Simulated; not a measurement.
# LuPd3: response to strain, part 2 of 2

Aim: deform LuPd3 (zz strain of +2 %) and compute stress, forces and field gradients with LAPW, PAW and all-electron datasets made for the crystal.

DFT LDA; a database cell (COD). «Crystal datasets» are all-electron PAW datasets made for this crystal. The steps go on from the part before.

## Step 5: All-electron PAW on datasets made for the crystal

input.yaml

```yaml
crystal:
  lattice:
    - [4.029, 0.0, 0.0]
    - [0.0, 4.029, 0.0]
    - [0.0, 0.0, 4.10958]
  atoms:
    - { symbol: Lu, position: [0.0, 0.0, 0.0] }
    - { symbol: Pd, position: [0.0, 0.5, 0.5] }
    - { symbol: Pd, position: [0.5, 0.0, 0.5] }
    - { symbol: Pd, position: [0.5, 0.5, 0.0] }
kpoints:
  mp_grid: { grid: [10, 10, 10] }
scf:
  occupations: { method: fermi_dirac, width: 0.05 }
hamiltonian:
  xc: lda
  pseudopotentials: { kind: all_electron, datasets: crystal }
output:
  forces: true
  stress: true
  eigenvalues: true
  efg: { contact_densities: true }
```

Run with:

```console
$ dft run input.yaml --threads 1 --pin off --max-ram 4096MiB --backend cpu --events-out ev --progress --plain --runs-dir out
```

Standard output:

```text
hamiltonian.pseudopotentials.datasets: crystal makes datasets for this crystal and solves the spheres of its atoms anew in each pass: cutoff 340.0 eV, the density's 1360.0 eV; for an error of 0.50 meV an atom under PBE, 2.0 meV for the cell; an energy difference from a run of another recipe may be off by several times the error for the cell, under r2SCAN by more, where some 0.1 meV an atom stays at smaller errors; Pd in spheres of 1.376 Å, 18 of its electrons in bands; Lu in spheres of 1.376 Å, 25 of its electrons in bands
Pd, Lu: output.efg is read without spin–orbit coupling, which moves field gradients at and beside such atoms by some per cent and up to a factor of two; PAW files take it under magnetization.noncollinear and magnetization.spin_orbit
Engine: dft
Pseudopotentials: kind: all_electron
Pseudopotential: Lu, paw, valence charge 25, recommended cutoff 340 eV (normal), Koelling and Harmon's equation, gaussian nucleus
Pseudopotential: Pd, paw, valence charge 18, recommended cutoff 340 eV (normal), Koelling and Harmon's equation, gaussian nucleus
Functional definition: SPW92
  exchange = slater_x
  correlation = pw_c
Crystal: 4 atoms, lattice volume = 66.710 Å³
Basis set: ecut = 340 eV, 941 PW (Γ)
Bands: 48, of which v1, the nominal top of the filled ones, is band 40 counted from 1 (39 counted from 0)
Symmetry: 16 space group operations
Space group: P4/mmm (ITA 123), of the structure as read, at distance tolerance 4.1e-5 Å
k-points: 126 of 1000
Non-local potential: Lu, projectors of the file, l = 0: 2, l = 1: 2, l = 2: 1, l = 3: 2
Non-local potential: Pd, projectors of the file, l = 0: 2, l = 1: 2, l = 2: 2
PAW form: soft (Blöchl's): semilocal exchange-correlation on the pseudo side does not see the compensation charge
PAW one-centre angular grid: Lu, 590 points (default); XC on its mesh's 1827 points in the sphere
PAW one-centre angular grid: Pd, 590 points (default); XC on its mesh's 1877 points in the sphere
Initial density: superposition of atomic densities (neutral atoms: chi_scale 0, normalization atom)
Initial wavefunctions: pseudopotential atomic-orbital guess
Functional: x = slater, c = lda
iter 1 solved again at ethr=9.83e-3 eV; its pass at ethr=1.00e-1 eV (dr2=7.76e0 eV) is discarded
SCF iter   1: F=—  HF=-807544.637906 eV  |F-HF|=—  |Δ(HF+E_count)|=         —  Δρ=1.07e-1  dr2=8.29e0  ethr=9.83e-3  ⟨swp⟩=2.0  Hψ=28376  notcnv=0
preconditioner: auto → Kerker (q_TF=auto, 2.806 Å⁻¹)  [metal: Δε(μ)=0.017 eV  Ē_g=10.248 eV  σ=0.050 eV  W_gap=0.09  n_scr=26 (ndim 8)  ℏωp=33.1 eV  f_vac=0.000  D(μ)=3.24/eV (n_scr^D=26)]
iter 2 solved again at ethr=3.46e-4 eV; its pass at ethr=9.83e-3 eV (dr2=2.73e-1 eV) is discarded
SCF iter   2: F=—  HF=-807543.264231 eV  |F-HF|=—  |Δ(HF+E_count)|=    1.37e0  Δρ=1.83e-2  dr2=2.70e-1  ethr=3.46e-4  ⟨swp⟩=3.3  Hψ=24861  notcnv=0  defer=5
SCF iter   3: F=—  HF=-807543.016801 eV  |F-HF|=—  |Δ(HF+E_count)|=   2.47e-1  Δρ=1.64e-2  dr2=1.90e-1  ethr=3.42e-4  ⟨swp⟩=3.0  Hψ=13004  notcnv=0
SCF iter   4: F=—  HF=-807543.033617 eV  |F-HF|=—  |Δ(HF+E_count)|=   1.68e-2  Δρ=1.15e-2  dr2=1.32e-1  ethr=2.41e-4  ⟨swp⟩=3.0  Hψ=15623  notcnv=0
SCF iter   5: F=—  HF=-807543.058242 eV  |F-HF|=—  |Δ(HF+E_count)|=   2.46e-2  Δρ=1.06e-2  dr2=1.04e-1  ethr=1.67e-4  ⟨swp⟩=2.8  Hψ=12304  notcnv=0  defer=2
SCF iter   6: F=—  HF=-807543.044884 eV  |F-HF|=—  |Δ(HF+E_count)|=   1.34e-2  Δρ=1.80e-3  dr2=5.42e-3  ethr=1.32e-4  ⟨swp⟩=2.7  Hψ=12246  notcnv=0
SCF iter   7: F=—  HF=-807543.050644 eV  |F-HF|=—  |Δ(HF+E_count)|=   5.76e-3  Δρ=1.81e-3  dr2=2.02e-3  ethr=6.86e-6  ⟨swp⟩=3.0  Hψ=13344  notcnv=0
SCF iter   8: F=—  HF=-807543.050654 eV  |F-HF|=—  |Δ(HF+E_count)|=   1.01e-5  Δρ=6.08e-4  dr2=2.22e-4  ethr=2.56e-6  ⟨swp⟩=2.0  Hψ=11081  notcnv=0
SCF iter   9: F=—  HF=-807543.050646 eV  |F-HF|=—  |Δ(HF+E_count)|=   7.62e-6  Δρ=3.50e-4  dr2=1.12e-4  ethr=2.81e-7  ⟨swp⟩=3.0  Hψ=15385  notcnv=0
SCF iter  10: F=—  HF=-807543.050686 eV  |F-HF|=—  |Δ(HF+E_count)|=   3.95e-5  Δρ=5.51e-4  dr2=3.00e-4  ethr=1.42e-7  ⟨swp⟩=3.2  Hψ=14645  notcnv=0  recentre
SCF iter  11: F=—  HF=-807543.050626 eV  |F-HF|=—  |Δ(HF+E_count)|=   5.99e-5  Δρ=1.74e-4  dr2=2.77e-5  ethr=1.42e-7  ⟨swp⟩=3.0  Hψ=13707  notcnv=0  defer=1
SCF iter  12: F=—  HF=-807543.050620 eV  |F-HF|=—  |Δ(HF+E_count)|=   5.46e-6  Δρ=5.65e-5  dr2=3.21e-6  ethr=3.50e-8  ⟨swp⟩=2.1  Hψ=11078  notcnv=0  defer=1
SCF iter  13: F=—  HF=-807543.050620 eV  |F-HF|=—  |Δ(HF+E_count)|=   5.67e-7  Δρ=1.19e-5  dr2=9.78e-8  ethr=4.06e-9  ⟨swp⟩=3.0  Hψ=11692  notcnv=0  defer=1
SCF iter  14: F=—  HF=-807543.050620 eV  |F-HF|=—  |Δ(HF+E_count)|=   2.17e-8  Δρ=1.01e-5  dr2=1.06e-7  ethr=1.24e-10  ⟨swp⟩=3.0  Hψ=13984  notcnv=0  defer=1
SCF iter  15: F=-807543.050620 eV  HF=-807543.050620 eV  |F-HF|=7.57e-9  |Δ(HF+E_count)|=   1.15e-8  Δρ=2.34e-6  dr2=5.42e-9  ethr=1.24e-10  ⟨swp⟩=2.2  Hψ=11093  notcnv=0
SCF 1 converged in 15 iterations: F = -807543.050622 eV  dr2 = 5.42e-9
  Residual-converged pass: ⟨swp⟩=3.0  Hψ=11268  notcnv=0  max |occ|·‖R‖ = 6.6e-6 eV (tolerance 6.7e-6 eV)  dr2=5.32e-9  dr2_onsite=3.78e-9  max |Δocc| = 3.8e-11
SCF converged after 15 iterations
Free energy (F): -807543.050622 eV
Harris-Foulkes:  -807543.050622 eV  (|F-HF|=7.57e-9)
Internal energy: -807543.034359 eV  (E = F + TS)
E sigma→0 (E₀):  -807543.042490 eV
Entropy (-TS):   -0.016262 eV (-4.066 meV/atom)
Past the cutoff: the bands carry plane waves up to 1.75 times it, of which those up to 1.5 times it add -0.000531 eV an atom, each by itself; the spheres take 0.000635 eV an atom off the energy for waves past 1.75 times it
By the cutoff:   a pressure is off by up to 0.011 GPa (1.2 times the spheres' own share and the shells' term, over an atom's volume, and 0.004 GPa: a bound that held against runs at twice the plane waves)
Past the cutoffs: a stress includes 0.0082 GPa for waves and charges beyond them, in addition to the slope of what the spheres take
In the spheres:  the bands' charges fall short by 1.7e-6 e at most (sound up to 1e-3)
Fermi energy:    20.351663 eV
--- Per-component energies (eV) ---
  The terms above E_closure are by the made datasets' own strengths, without shells solved beside the bands.
--- Forces (eV/Å), atoms counted from 1 ---
  atom   1  Lu    -0.00000000     0.00000000     0.00000000
  atom   2  Pd    -0.00000000     0.00000000     0.00000000
  atom   3  Pd     0.00000000     0.00000000     0.00000000
  atom   4  Pd     0.00000000    -0.00000000     0.00000000
  max |Σ_I F_I| component: 1.01e-28 eV/Å
--- Stress (GPa, compression-positive) ---
       -8.643973       0.000000       0.000000
        0.000000      -8.643973       0.000000
        0.000000       0.000000      -9.990092
  P = ⅓ Tr σ = -9.0927 GPa (-90.927 kbar)
--- PAW observables at the nuclei: V_zz in 10²¹ V/m², potentials from the cell's mean, atoms counted from 1 ---
  atom   1  Lu V_zz =    -0.256647   η = 0.0000   by run symmetry: allowed
            electrostatic potential = -13870.254188 V   contact ρ = 6935427.578674 e/Å³
  atom   2  Pd V_zz =    -6.805380   η = 0.0120   by run symmetry: allowed
            electrostatic potential = -7250.931526 V   contact ρ = 862096.572955 e/Å³
  atom   3  Pd V_zz =    -6.805380   η = 0.0120   by run symmetry: allowed
            electrostatic potential = -7250.931526 V   contact ρ = 862096.572955 e/Å³
  atom   4  Pd V_zz =    -7.671980   η = 0.0000   by run symmetry: allowed
            electrostatic potential = -7250.912004 V   contact ρ = 862097.020172 e/Å³
--- Band table (eV; the first three rows and the last of 126) ---
  k-point 0: bands = ["-63.3660", "-63.3351", "-63.3215", "-34.8363", "-29.2552", "-29.2552", "-29.2427", "-29.1823", "-29.1823", "-29.1635", "-29.0300", "-29.0184", "-29.0184", "-5.5721", "-5.5718", "-5.5718", "13.5430", "15.6234", "15.6303", "15.7251", "16.0272", "16.0272", "16.0316", "16.3349", "16.3351", "16.3351", "16.3471", "16.3479", "16.3479", "16.3517", "18.0480", "18.1934", "18.1934", "19.3566", "19.5043", "19.9775", "20.3700", "20.3700", "20.4791", "23.6247", "23.9781", "23.9781", "24.2939"]
  k-point 1: bands = ["-63.3654", "-63.3358", "-63.3215", "-34.8364", "-29.2529", "-29.2529", "-29.2389", "-29.1834", "-29.1834", "-29.1637", "-29.0337", "-29.0197", "-29.0197", "-5.5792", "-5.5727", "-5.5727", "13.6655", "15.6776", "15.6980", "15.7834", "16.0521", "16.0833", "16.0833", "16.3331", "16.3331", "16.3362", "16.3567", "16.3567", "16.3574", "16.3682", "18.0001", "18.2302", "18.2302", "19.2933", "19.5114", "19.9129", "20.1672", "20.1672", "20.4792", "22.7802", "23.9643", "23.9643", "24.3539"]
  k-point 2: bands = ["-63.3636", "-63.3376", "-63.3215", "-34.8366", "-29.2462", "-29.2462", "-29.2282", "-29.1868", "-29.1868", "-29.1640", "-29.0443", "-29.0229", "-29.0229", "-5.5975", "-5.5748", "-5.5748", "14.0219", "15.7953", "15.9062", "15.9430", "16.0989", "16.2116", "16.2116", "16.3281", "16.3281", "16.3448", "16.3961", "16.4212", "16.4212", "16.4286", "17.8641", "18.3238", "18.3238", "19.1160", "19.5157", "19.6755", "19.6755", "19.7374", "20.4796", "21.5018", "23.7954", "23.7954", "24.1636"]
  k-point 125: bands = ["-63.3565", "-63.3329", "-63.3329", "-34.8336", "-29.2740", "-29.2740", "-29.2681", "-29.2228", "-29.1184", "-29.1184", "-29.0991", "-29.0045", "-28.9827", "-5.6190", "-5.6190", "-5.6071", "15.6463", "15.7466", "15.7466", "15.7521", "16.3268", "16.3392", "16.3392", "16.3423", "16.3486", "16.3486", "16.3505", "17.5462", "17.5462", "17.6393", "18.2026", "18.2920", "18.2920", "18.4101", "18.5804", "20.0500", "20.1050", "20.1050", "21.2368", "21.9077", "21.9354", "21.9354", "23.2050"]
```

Wall time 98 s (1 thread of AMD EPYC 7R43 (Zen 3), shared host); peak memory 1.4 GiB.

In short: pressure -9.09 GPa; no gap; Vzz Lu1 -0.26 (η = 0.00), Pd2 -6.81 (η = 0.01), Pd4 -7.67 (η = 0.00) (10²¹ V/m²).

## Step 6: Side by side

Stress (GPa, compression positive):

```csv
method,xx,yy,zz,yz,xz,xy
LAPW,-8.65,-8.65,-9.99,0.00,0.00,0.00
PAW,-8.64,-8.64,-9.99,0.00,0.00,0.00
crystal datasets,-8.64,-8.64,-9.99,0.00,0.00,0.00
```

```
          method  pressure (GPa)  Vzz Lu1 (10²¹ V/m²)  Vzz Pd2 (10²¹ V/m²)  Vzz Pd4 (10²¹ V/m²)  SCF cycles, all passes
            LAPW           -9.10                    –                    –                    –                      13
             PAW           -9.09                -0.28                -6.89                -7.75                       8
crystal datasets           -9.09                -0.26                -6.81                -7.67                      15
```

## Step 7: Results

What follows sums up all 2 parts.

```
                                 quantity                                              value
                                 pressure  LAPW -9.10, PAW -9.09, crystal datasets -9.09 GPa
largest shear or deviatoric stress (LAPW)                                           0.90 GPa
```

The largest part of the stress beyond the pressure is 0.90 GPa in size, in the zz component; the atoms are carried along and not relaxed. No run of the undeformed cell stands beside it, so the pressure holds what the given cell had before the change. PAW: stress within 0.01 GPa of LAPW. Crystal datasets: stress within 0.01 GPa of LAPW. Spin-orbit coupling is left out, though the cell holds Lu; in elements this heavy it can shift bands and gaps by tenths of an eV.
